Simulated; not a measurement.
**CsK2IrF6 and its K-free host: average intercalation voltage in Python**

What average voltage does CsK2IrF6 give? The task is an average intercalation voltage, for CsK2IrF6 and its K-free host.


All numbers are computed with an electronic-structure code through its Python package. Level of theory: DFT LDA, plane waves, PAW.

**1. Starting point**

CsK2IrF6 Fm-3m: It takes space group Fm-3m (No. 225, cubic). Conventional cell: a = 9.559 Å, b = 9.559 Å, c = 9.559 Å, α = 90.00°, β = 90.00°, γ = 90.00°. Around K (site symmetry -43m) lie 12 F at 3.40 Å. Cs (site symmetry m-3m) is surrounded by 6 F at 2.75 Å. Around Ir (site symmetry m-3m) lie 6 F at 2.03 Å. Only part of the 4 independent sites is listed.

K Im-3m: It takes space group Im-3m (No. 229, cubic). Conventional cell: a = 5.225 Å, b = 5.225 Å, c = 5.225 Å, α = 90.00°, β = 90.00°, γ = 90.00°.

CsIrF6 Fm-3m: It takes space group Fm-3m (No. 225, cubic). The conventional cell has a = 9.559 Å, b = 9.559 Å, c = 9.559 Å, α = 90.00°, β = 90.00°, γ = 90.00°. Cs (site symmetry m-3m) has 6 F at 2.75 Å as nearest neighbours. Ir (site symmetry m-3m) is surrounded by 6 F at 2.03 Å. F (site symmetry 4mm) has 1 Ir at 2.03 Å and 1 Cs at 2.75 Å as nearest neighbours.

The script holds or builds the structure itself.

**2. Script**

voltage_csk2irf6.py reads:

```python
"""Average voltage of CsIrF6 against K metal, after relaxing cells and atoms."""

from collections import Counter
import warnings

import dft as az
from ase.data import atomic_masses, atomic_numbers
import numpy as np

PHASES = {
    "CsK2IrF6": (
        [(0.0, 4.779401, 4.779401), (4.779401, 0.0, 4.779401), (4.779401, 4.779401, 0.0)],
        [
            ("K", (0.25, 0.25, 0.25)),
            ("K", (0.75, 0.75, 0.75)),
            ("Cs", (0.5, 0.5, 0.5)),
            ("Ir", (0.0, 0.0, 0.0)),
            ("F", (0.212782, 0.212782, 0.787218)),
            ("F", (0.212782, 0.787218, 0.787218)),
            ("F", (0.787218, 0.787218, 0.212782)),
            ("F", (0.212782, 0.787218, 0.212782)),
            ("F", (0.787218, 0.212782, 0.787218)),
            ("F", (0.787218, 0.212782, 0.212782)),
        ],
    ),
    "K": (
        [(-2.6125, 2.6125, 2.6125), (2.6125, -2.6125, 2.6125), (2.6125, 2.6125, -2.6125)],
        [
            ("K", (0.0, 0.0, 0.0)),
        ],
    ),
}
MOMENTS = {"Ir": 0.5}  # parallel starting moments in muB


def build(vectors, sites):
    crystal = az.Crystal(lattice=az.Lattice.of(vectors))
    for symbol, position in sites:
        crystal = crystal.atom(symbol, position)
    return crystal

POLARISED = {"CsIrF6", "CsK2IrF6"}


def compute(name, crystal):
    calc = crystal.calculation()
    calc = calc.functional("lda")
    calc = calc.basis(460).kpoints(spacing=0.27)
    calc = calc.occupations("fermi_dirac", width=0.05)
    calc = calc.band_table()
    if name in POLARISED:
        calc = calc.spin("collinear")
    calc = calc.relax(force_tolerance=0.01, cell=True)
    return calc.run(threads=1, backend="cpu")


def counts(outcome):
    return Counter(site.symbol for site in outcome.lattice.sites)


def gap_ev(outcome):
    # nan where the run reports no band edges: a metal, overlapping bands, or a gap that is small against the smearing
    edges = outcome.report.get("band_edges_ev")
    return edges[1] - edges[0] if edges else float("nan")

warnings.simplefilter("ignore")

phases = {name: build(*cell) for name, cell in PHASES.items()}
for name in ["CsK2IrF6"]:
    phases[name] = phases[name].moments({e: m for e, m in MOMENTS.items() if e in phases[name].species()})
# empty the sites of the mobile ion
host = phases["CsK2IrF6"].resolved()
for site in phases["CsK2IrF6"].resolved().sites:
    if site.symbol == "K":
        host = host.vacancy("K", at=site.position)
phases["CsIrF6"] = host.resolved()

done = {name: compute(name, crystal) for name, crystal in phases.items()}

full, empty, metal = done["CsK2IrF6"], done["CsIrF6"], done["K"]
n = counts(full)["K"]
reaction = full.report["energy_sigma0_ev"] - empty.report["energy_sigma0_ev"] - n * metal.report["energy_sigma0_ev"] / len(metal.lattice.sites)
voltage = -reaction / n
v_full, v_empty = (abs(np.linalg.det(o.lattice.cell_ang)) for o in (full, empty))
print(f"average voltage {voltage:.3f} V for {n} K per cell")
print(f"cell volume {v_empty:.2f} -> {v_full:.2f} A^3 on insertion ({100 * (v_full / v_empty - 1):+.1f} %)")
for o in (full, empty):
    print([f"{s.symbol}{m:+.2f}" for s, m in zip(o.lattice.sites, o.report["site_moments_mub"]) if abs(m) > 0.05])
mass = sum(k * atomic_masses[atomic_numbers[e]] for e, k in counts(full).items())
capacity = 26801 * 1 * n / mass
print(f"capacity {capacity:.0f} mAh/g of the full compound, energy {capacity * voltage:.0f} Wh/kg")
```

**3. Launch**

The run is started by

```
> python voltage_csk2irf6.py
```

Output:

```text
average voltage 3.279 V for 2 K per cell
cell volume 210.62 -> 194.20 A^3 on insertion (-7.8 %)
[]
['Ir+0.84', 'F+0.11', 'F+0.11', 'F+0.11', 'F+0.11', 'F+0.11', 'F+0.11']
capacity 104 mAh/g of the full compound, energy 340 Wh/kg
```

Wall time 3.1 min (1 thread of Arm Neoverse V2, shared host); peak memory 0.71 GiB.

**4. What each run gave**

From the records of these 3 runs:

```
run               system  space group at the end  spin polarised  energy (eV/atom)  final volume (Å³/atom)  pressure (GPa)  moment (μB/cell)  SCF cycles in all  CPU time (s)
  1  CsK2IrF6 (10 atoms)                   Fm-3m             yes        -2492.8036                   19.42            0.00              0.00                 59           120
  2           K (1 atom)                   Im-3m         not set        -1496.2529                   63.97            0.00              0.00                 21           3.9
  3     CsIrF6 (8 atoms)                   Fm-3m             yes        -2741.1214                   26.33           -0.04              2.00                 43            64
```

Energies are extrapolated to zero smearing width, as in the script. Totals carry meaning only in balanced differences at one level of theory.

**5. Path of the relaxation of run 1**

Relaxation path:

```
step  E - E(step 1) (eV/cell)  largest force component (eV/Å)  pressure (GPa)  volume (Å³)
   1                   0.0000                          0.6327           -4.95       218.35
   2                  -0.3332                          0.5040            0.32       189.28
   3                  -0.3620                          0.3675            0.35       196.47
   4                  -0.3813                          0.0138           -0.14       195.04
   5                  -0.3817                          0.0001            0.00       194.56
   6                  -0.3762                          0.0000           -0.08       194.56
   7                  -0.3765                          0.0001            0.00       194.20
   8                  -0.3763                          0.0001            0.00       194.20
```

Step 1 is the start. Steps 6, 8 each repeat the geometry before them on a plane-wave basis chosen anew, so the energy can jump there without any move.

Lengths and angles in the start's conventional setting:

|  | before | after | change |
| --- | --- | --- | --- |
| a (Å) | 9.559 | 9.193 | -3.8 % |
| b (Å) | 9.559 | 9.193 | -3.8 % |
| c (Å) | 9.559 | 9.193 | -3.8 % |
| volume (Å³/atom) | 21.83 | 19.42 | -11.1 % |
| shortest distance (Å) | 2.034 | 1.976 | -2.8 % |
| space group (0.01 Å) | Fm-3m | Fm-3m | same |

The run keeps the 48 symmetry operations of the start, so it could not have lowered the symmetry.

**6. The relaxation of run 3, step by step**

Relaxation path:

| step | E - E(step 1) (eV/cell) | largest force component (eV/Å) | pressure (GPa) | volume (Å³) |
| --- | --- | --- | --- | --- |
| 1 | 0.0000 | 3.1871 | -8.68 | 218.35 |
| 2 | -1.7078 | 0.4117 | 0.45 | 219.58 |
| 3 | -1.7415 | 0.2098 | -0.46 | 209.65 |
| 4 | -1.7455 | 0.0021 | 0.00 | 210.62 |
| 5 | -1.7425 | 0.0021 | -0.04 | 210.62 |

Step 1 is the start. Step 5 repeats the geometry before it on a plane-wave basis chosen anew for that cell, so its energy need not be comparable with the rows above.

Lengths and angles in the start's conventional setting:

|  | before | after | change |
| --- | --- | --- | --- |
| a (Å) | 9.559 | 9.445 | -1.2 % |
| b (Å) | 9.559 | 9.445 | -1.2 % |
| c (Å) | 9.559 | 9.445 | -1.2 % |
| volume (Å³/atom) | 27.29 | 26.33 | -3.5 % |
| shortest distance (Å) | 2.034 | 1.876 | -7.8 % |
| space group (0.01 Å) | Fm-3m | Fm-3m | same |

Forces and stress were held to the start's 48 operations: a distortion of lower symmetry was not tested.

**7. What came out**

| quantity | value |
| --- | --- |
| average voltage | 3.279 V |
| capacity | 104 mAh/g |
| runs compared | 3 |

What this shows: The voltage is an average between the two end compositions, without entropy or volume terms. The average voltage against K metal is 3.279 V for 2 K a cell, and insertion changes the volume by -7.8 %. In run 1, over 5 moves the cell shrank by 11.1 % in volume, and the space group stayed Fm-3m. In run 3, over 3 moves the cell shrank by 3.5 % in volume, and the space group stayed Fm-3m. The SCF didn't keep the moments it started from (some shrank, vanished or turned); what is printed is the state reached. For the metals among these cells the mesh is coarse, so their volumes and pressures are rough. Spin-orbit coupling, which matters for elements this heavy, is left out. The emptied host keeps the framework's symmetry and may not be a stable phase; the voltage is an average over full removal at zero temperature. Magnetic phases start from parallel moments and may not end in their lowest magnetic state. Mesh, spin state and self-interaction can shift such a voltage by tenths of a volt. It is a formal energy of removing every such ion; where the cations can't give all the electrons, the anions are oxidised, and no electrode works so. The starting moments were not kept in at least one run, so it stands on a weaker or other magnetic state than the one typed. Whether this is the phase that is stable at ambient conditions was not tested.
